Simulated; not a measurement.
# C₂H₁₀BN: single points with varied inputs

How do the results and run time of C₂H₁₀BN respond when the settings are drawn wide?

Program: an electronic-structure code, Gaussian basis. Level of theory: the settings change from run to run. These are calculated values, not measurements.

### Step 1. The relaxed structure

The geometry comes from an earlier relaxation with PBE0-D4 in a triple-zeta def2 set; it is a stationary point, not always the lowest conformer.

SMILES `C[BH-](C)[NH3+]`, 14 atoms, charge 0, spin multiplicity 1.

Atoms are counted from 1 here; the program's logs count them from 0.

Bond lengths: C1–B2 1.610 Å, C1–H5 1.098 Å, C1–H6 1.100 Å, C1–H7 1.094 Å, B2–C3 1.610 Å, B2–N4 1.659 Å, B2–H8 1.223 Å, C3–H9 1.100 Å, C3–H10 1.098 Å, C3–H11 1.094 Å, N4–H12 1.017 Å, N4–H13 1.015 Å, N4–H14 1.015 Å. Angles: B2–C1–H5 114.0°, B2–C1–H6 113.0°, B2–C1–H7 110.1°, H5–C1–H6 107.2°, H5–C1–H7 106.0°, H6–C1–H7 106.0°, C1–B2–C3 115.1°, C1–B2–N4 105.7°, C1–B2–H8 113.2°, C3–B2–N4 105.7°, C3–B2–H8 113.2°, N4–B2–H8 102.6°, B2–C3–H9 113.0°, B2–C3–H10 114.0°, B2–C3–H11 110.1°, H9–C3–H10 107.2°, H9–C3–H11 106.0°, H10–C3–H11 106.0° and more.

Coordinates:

```xyz
14
C2H10BN
C    -1.3758    0.6071   -0.3527
B     0.1305    0.0478   -0.4575
C     1.2188    0.8512    0.4159
N     0.0867   -1.4849    0.1772
H    -2.1153    0.0001   -0.8910
H    -1.7273    0.7039    0.6848
H    -1.4348    1.6100   -0.7868
H     0.4904   -0.1515   -1.6091
H     0.9314    0.9539    1.4724
H     2.2231    0.4084    0.3939
H     1.3297    1.8702    0.0322
H    -0.2042   -1.4591    1.1510
H     1.0031   -1.9192    0.1323
H    -0.5692   -2.0673   -0.3336
```

### Step 2. r2SCAN50/x2c-TZVPPall

Options: density fitting with cc-pVTZ-jkfit, relativity set to scalar.

The input, in.yaml:

```yaml
crystal:
  periodic: [false, false, false]
  atoms:
    - {symbol: C, position_ang: [-1.375788, 0.607063, -0.352690]}
    - {symbol: B, position_ang: [0.130485, 0.047793, -0.457451]}
    - {symbol: C, position_ang: [1.218792, 0.851244, 0.415857]}
    - {symbol: N, position_ang: [0.086750, -1.484946, 0.177154]}
    - {symbol: H, position_ang: [-2.115303, 0.000055, -0.891047]}
    - {symbol: H, position_ang: [-1.727289, 0.703921, 0.684810]}
    - {symbol: H, position_ang: [-1.434834, 1.609956, -0.786845]}
    - {symbol: H, position_ang: [0.490379, -0.151518, -1.609077]}
    - {symbol: H, position_ang: [0.931375, 0.953943, 1.472357]}
    - {symbol: H, position_ang: [2.223091, 0.408445, 0.393871]}
    - {symbol: H, position_ang: [1.329704, 1.870192, 0.032173]}
    - {symbol: H, position_ang: [-0.204233, -1.459064, 1.151012]}
    - {symbol: H, position_ang: [1.003084, -1.919200, 0.132257]}
    - {symbol: H, position_ang: [-0.569213, -2.067285, -0.333580]}
basis:
  gaussian: {orbitals: x2c-TZVPPall, fitting: {mean_field: cc-pVTZ-jkfit}}
hamiltonian: {xc: {name: r2SCAN50}, pseudopotentials: {relativity: scalar}}
```

On the command line:

```console
$ dft run in.yaml --threads 4 --pin off --events-out ev --progress --plain --max-ram 10444MiB
```

The log of the run:

```text
Functional definition: r2SCAN50
  name "r2SCAN50"
  cite "Bursch, Neugebauer, Ehlert & Grimme, J. Chem. Phys. 156, 134105 (2022) doi:10.1063/5.0086040"
  cite "Furness, Kaplan, Ning, Perdew & Sun, J. Phys. Chem. Lett. 11, 8208 (2020) doi:10.1021/acs.jpclett.0c02405"
  cite "Furness, Kaplan, Ning, Perdew & Sun, J. Phys. Chem. Lett. 11, 9248 (2020) doi:10.1021/acs.jpclett.0c03077"
  parent r2scan
  parameter a = 0.5
  parameter k0 = 0.174
  parameter k1 = 0.065
  parameter a1 = 4.9479
  exchange = (1 - a)*r2scan_x(k0 = k0, k1 = k1, a1 = a1) + a*exact_x
  correlation = r2scan_c
616 factors; integrals over basis functions are off by at most 7.0e-1 eV
mean field evaluation 1: about -4395.6116 eV, gradient 6.3e1 eV
mean field evaluation 2: about -4397.8756 eV, gradient 5.3e1 eV
mean field evaluation 4: about -4404.5365 eV, gradient 1.4e0 eV
mean field evaluation 8: about -4404.5434 eV, gradient 1.6e-2 eV
mean field -4404.54345045 eV, -161.8639862973 hartree, gradient 2.4e-5 eV, S^2 0.000000; 0 other end points of the search recorded, 0 dependent functions left out
reference -4404.54345791 eV, -161.8639865715 hartree; 17, 17 occupied and 247, 247 virtual orbitals, 616 factors
Total energy: -4404.54345791 eV, -161.8639865715 hartree
Relativity: scalar
```

Wall time 2.2 s (4 threads of Intel Xeon Platinum 8488C, shared host).

### Step 3. B3LYP5/pcseg-2

Options: coordinates scaled by 1.05, the search for lower states set to full.

The input, in.yaml:

```yaml
crystal:
  periodic: [false, false, false]
  atoms:
    - {symbol: C, position_ang: [-1.444578, 0.637416, -0.370325]}
    - {symbol: B, position_ang: [0.137009, 0.050183, -0.480324]}
    - {symbol: C, position_ang: [1.279732, 0.893806, 0.436650]}
    - {symbol: N, position_ang: [0.091088, -1.559193, 0.186012]}
    - {symbol: H, position_ang: [-2.221069, 0.000057, -0.935599]}
    - {symbol: H, position_ang: [-1.813654, 0.739117, 0.719050]}
    - {symbol: H, position_ang: [-1.506575, 1.690454, -0.826187]}
    - {symbol: H, position_ang: [0.514898, -0.159094, -1.689531]}
    - {symbol: H, position_ang: [0.977943, 1.001640, 1.545975]}
    - {symbol: H, position_ang: [2.334245, 0.428867, 0.413565]}
    - {symbol: H, position_ang: [1.396189, 1.963701, 0.033782]}
    - {symbol: H, position_ang: [-0.214444, -1.532017, 1.208562]}
    - {symbol: H, position_ang: [1.053239, -2.015160, 0.138870]}
    - {symbol: H, position_ang: [-0.597674, -2.170649, -0.350259]}
basis:
  gaussian: {orbitals: pcseg-2}
hamiltonian: {xc: {name: B3LYP5}}
scf: {lower_state_search: full}
output: {forces: true}
```

The command is unchanged.

The log of the run, shortened:

```text
Functional definition: B3LYP5
  name "B3LYP5"
  cite "Stephens, Devlin, Chabalowski & Frisch, J. Phys. Chem. 98, 11623 (1994) doi:10.1021/j100096a001"
  cite "Becke, Phys. Rev. A 38, 3098 (1988) doi:10.1103/PhysRevA.38.3098"
  cite "Lee, Yang & Parr, Phys. Rev. B 37, 785 (1988) doi:10.1103/PhysRevB.37.785"
  cite "Vosko, Wilk & Nusair, Can. J. Phys. 58, 1200 (1980) doi:10.1139/p80-159"
[...]
1170 factors; their error is unknown
[...]
mean field -4402.65731767 eV, -161.7946721959 hartree, gradient 1.7e-5 eV, S^2 0.000000; 0 other end points of the search recorded, 0 dependent functions left out
[...]
reference -4402.65762521 eV, -161.7946834980 hartree; 17, 17 occupied and 243, 243 virtual orbitals, 1170 factors
Total energy: -4402.65762521 eV, -161.7946834980 hartree
Atom 0 at    -1.444578     0.637416    -0.370325 Å, force    -0.248248     0.154098     0.049114 eV/Å
[...]
Atom 4 at    -2.221069     0.000057    -0.935599 Å, force     1.056347     0.858373     0.772277 eV/Å
Atom 5 at    -1.813654     0.739117     0.719050 Å, force     0.480723    -0.140087    -1.476907 eV/Å
Atom 6 at    -1.506575     1.690454    -0.826187 Å, force     0.093013    -1.450912     0.622691 eV/Å
Atom 7 at     0.514898    -0.159094    -1.689531 Å, force    -0.372763     0.140995     1.213528 eV/Å
Atom 8 at     0.977943     1.001640     1.545975 Å, force     0.425585    -0.144818    -1.493370 eV/Å
Atom 9 at     2.334245     0.428867     0.413565 Å, force    -1.434820     0.623759     0.034522 eV/Å
Atom 10 at     1.396189     1.963701     0.033782 Å, force    -0.163810    -1.475108     0.546586 eV/Å
Atom 11 at    -0.214444    -1.532017     1.208562 Å, force     0.543173    -0.125530    -1.793101 eV/Å
Atom 12 at     1.053239    -2.015160     0.138870 Å, force    -1.725533     0.753031     0.108022 eV/Å
Atom 13 at    -0.597674    -2.170649    -0.350259 Å, force     1.233627     1.031829     0.984604 eV/Å
Dipole moment:    -0.017151    -0.958438     0.362432 e Å
```

Wall time 2.5 s (4 threads of Intel Xeon Platinum 8488C, shared host); peak memory 0.63 GiB.

Largest force 1.886 eV/Å, dipole 4.92 D.

### Step 4. wB97X/6-31G

Set apart from the defaults: charge +1, multiplicity 2, restricted open-shell orbitals, relativity set to none.

The input, in.yaml:

```yaml
crystal:
  periodic: [false, false, false]
  atoms:
    - {symbol: C, position_ang: [-1.375788, 0.607063, -0.352690]}
    - {symbol: B, position_ang: [0.130485, 0.047793, -0.457451]}
    - {symbol: C, position_ang: [1.218792, 0.851244, 0.415857]}
    - {symbol: N, position_ang: [0.086750, -1.484946, 0.177154]}
    - {symbol: H, position_ang: [-2.115303, 0.000055, -0.891047]}
    - {symbol: H, position_ang: [-1.727289, 0.703921, 0.684810]}
    - {symbol: H, position_ang: [-1.434834, 1.609956, -0.786845]}
    - {symbol: H, position_ang: [0.490379, -0.151518, -1.609077]}
    - {symbol: H, position_ang: [0.931375, 0.953943, 1.472357]}
    - {symbol: H, position_ang: [2.223091, 0.408445, 0.393871]}
    - {symbol: H, position_ang: [1.329704, 1.870192, 0.032173]}
    - {symbol: H, position_ang: [-0.204233, -1.459064, 1.151012]}
    - {symbol: H, position_ang: [1.003084, -1.919200, 0.132257]}
    - {symbol: H, position_ang: [-0.569213, -2.067285, -0.333580]}
basis:
  gaussian: {orbitals: 6-31G}
total_charge: 1
magnetization: {spin_polarized: false, initial_magnetization: 1}
hamiltonian: {xc: {name: wB97X}, pseudopotentials: {relativity: none}}
```

Same command.

The log of the run, shortened:

```text
Functional definition: wB97X
  name "wB97X"
  cite "Chai & Head-Gordon, J. Chem. Phys. 128, 084106 (2008) doi:10.1063/1.2834918"
  cite "Becke, J. Chem. Phys. 107, 8554 (1997) doi:10.1063/1.475007"
[...]
  # The coefficients of nought are those of the uniform gas.
[...]
      + exact_x_lr(omega)
[...]
      + integral(e_c_pw_opposite_spin*poly(b97_u_opposite, 1, cos1, cos2, cos3, cos4))
832 factors; integrals over basis functions are off by at most 1.8e-4 eV
286 factors; integrals over basis functions are off by at most 3.7e-6 eV
[...]
mean field -4392.46590543 eV, -161.4201447042 hartree, gradient 1.1e-5 eV, S^2 0.750000; 2 other end points of the search recorded, 0 dependent functions left out
reference -4392.46588464 eV, -161.4201439404 hartree; 17, 16 occupied and 39, 40 virtual orbitals, 832 factors
Total energy: -4392.46588464 eV, -161.4201439404 hartree
```

Run time: 4.5 s. Hardware: 4 threads of Intel Xeon Platinum 8488C, shared host.

### Step 5. wPBEh/6-31++G**

This run has charge -1, multiplicity 2, restricted open-shell orbitals, the search for lower states set to light.

in.yaml, as its differences from that of step 4:

```diff
@@ -18,5 +18,7 @@
 basis:
-  gaussian: {orbitals: 6-31G}
-total_charge: 1
+  gaussian: {orbitals: "6-31++G**"}
+total_charge: -1
 magnetization: {spin_polarized: false, initial_magnetization: 1}
-hamiltonian: {xc: {name: wB97X}, pseudopotentials: {relativity: none}}
+hamiltonian: {xc: {name: wPBEh}}
+scf: {lower_state_search: light}
+output: {forces: true}
```

The command is unchanged.

The log of the run, shortened:

```text
Functional definition: wPBEh
  name "wPBEh"
  cite "Heyd, Scuseria & Ernzerhof, J. Chem. Phys. 118, 8207 (2003) doi:10.1063/1.1564060"
  cite "Krukau, Vydrov, Izmaylov & Scuseria, J. Chem. Phys. 125, 224106 (2006) doi:10.1063/1.2404663"
  cite "Heyd & Scuseria, J. Chem. Phys. 120, 7274 (2004) doi:10.1063/1.1668634"
  cite "Ernzerhof & Perdew, J. Chem. Phys. 109, 3313 (1998) doi:10.1063/1.476928"
  cite "Perdew, Burke & Ernzerhof, Phys. Rev. Lett. 77, 3865 (1996) doi:10.1103/PhysRevLett.77.3865"
  parent pbe
[...]
1248 factors; integrals over basis functions are off by at most 1.5e-3 eV
149 factors; integrals over basis functions are off by at most 7.0e-7 eV
[...]
mean field -4399.48509652 eV, -161.6780952190 hartree, gradient 2.4e-5 eV, S^2 0.750000; 9 other end points of the search recorded, 0 dependent functions left out
[...]
Atom 4 at    -2.115303     0.000055    -0.891047 Å, force    -0.038844    -0.100095    -0.013896 eV/Å
Atom 5 at    -1.727289     0.703921     0.684810 Å, force    -0.015592    -0.048932     0.065076 eV/Å
Atom 6 at    -1.434834     1.609956    -0.786845 Å, force    -0.011814     0.226873    -0.089582 eV/Å
Atom 7 at     0.490379    -0.151518    -1.609077 Å, force     0.028075     0.134723    -0.137658 eV/Å
Atom 8 at     0.931375     0.953943     1.472357 Å, force    -0.014041    -0.048591     0.065372 eV/Å
Atom 9 at     2.223091     0.408445     0.393871 Å, force     0.056723    -0.091118     0.014306 eV/Å
Atom 10 at     1.329704     1.870192     0.032173 Å, force     0.019145     0.229851    -0.080225 eV/Å
Atom 11 at    -0.204233    -1.459064     1.151012 Å, force    -0.074435    -0.221913     0.322010 eV/Å
Atom 12 at     1.003084    -1.919200     0.132257 Å, force     0.256115    -0.363552     0.072544 eV/Å
Atom 13 at    -0.569213    -2.067285    -0.333580 Å, force    -0.187816    -0.405263    -0.059164 eV/Å
Dipole moment:    -0.033533     1.341734    -0.313074 e Å
```

Run time: 12 s. Hardware: 4 threads of Intel Xeon Platinum 8488C, shared host.

Largest force 1.000 eV/Å.

[end of part 1 of 2]
